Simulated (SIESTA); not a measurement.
InPt:

```xyz
2
Lattice="1.5824 0.9136 4.3286 -1.5824 0.9136 4.3286 0.0000 -1.8272 4.3286" Properties=species:S:1:pos:R:3 pbc="T T T"
Pt    0.0000    0.0000    0.0000
In    0.0000    0.0000    6.4930
```

The cell comes from a database or a generator and needn't be the stable form of this composition.

Base run:

```yaml
Program: SIESTA 5.4.2
Functional: PBEsol
Potentials_or_basis: PseudoDojo 0.4 standard (PBEsol files, fully relativistic)
Basis: DZP (energy shift 0.003 Ry; two zetas on semicore shells)
Grid_cutoff: 800 Ry
Energy_shift: 0.003 Ry
k_mesh: 8 × 8 × 8
Occupations: fermi-dirac, width 0.05 eV
Spin: non-collinear spin, zero start, spin-orbit coupling
Starting_moments: "[[0.0, 0.0, 0.0], [0.0, 0.0, 0.0]] μB"
```

Its results: band gap on the k mesh none (metal or under the smearing width); pressure -7.8 GPa.

Question: The run is repeated on the same cell with these changes: potentials or basis from PseudoDojo 0.4 standard (PBEsol files, fully relativistic) to PseudoDojo 0.4 standard (PBEsol files); spin from non-collinear spin, zero start, spin-orbit coupling to no spin polarisation. What comes out?

Answer: Band gap on the k mesh none (metal or under the smearing width); pressure -5.7 GPa.

Caveats: short orbitals over semicore shells can move pressures by several GPa; the basis of atomic orbitals isn't converged, which shifts pressures, moduli and gaps; spin-orbit coupling is left out, which moves the levels of the heavy elements (some runs).

Wall times with 2 atoms in the input: PBEsol band structure, 3.6 min; PBEsol band structure with spin-orbit coupling, 11 min. They ran on one thread of Arm Neoverse V2. Launch command: `siesta InPt.fdf > InPt.out 2>&1`. The times give a sense of scale, and aren't a controlled comparison. The hosts were shared with other jobs, which can slow a run.
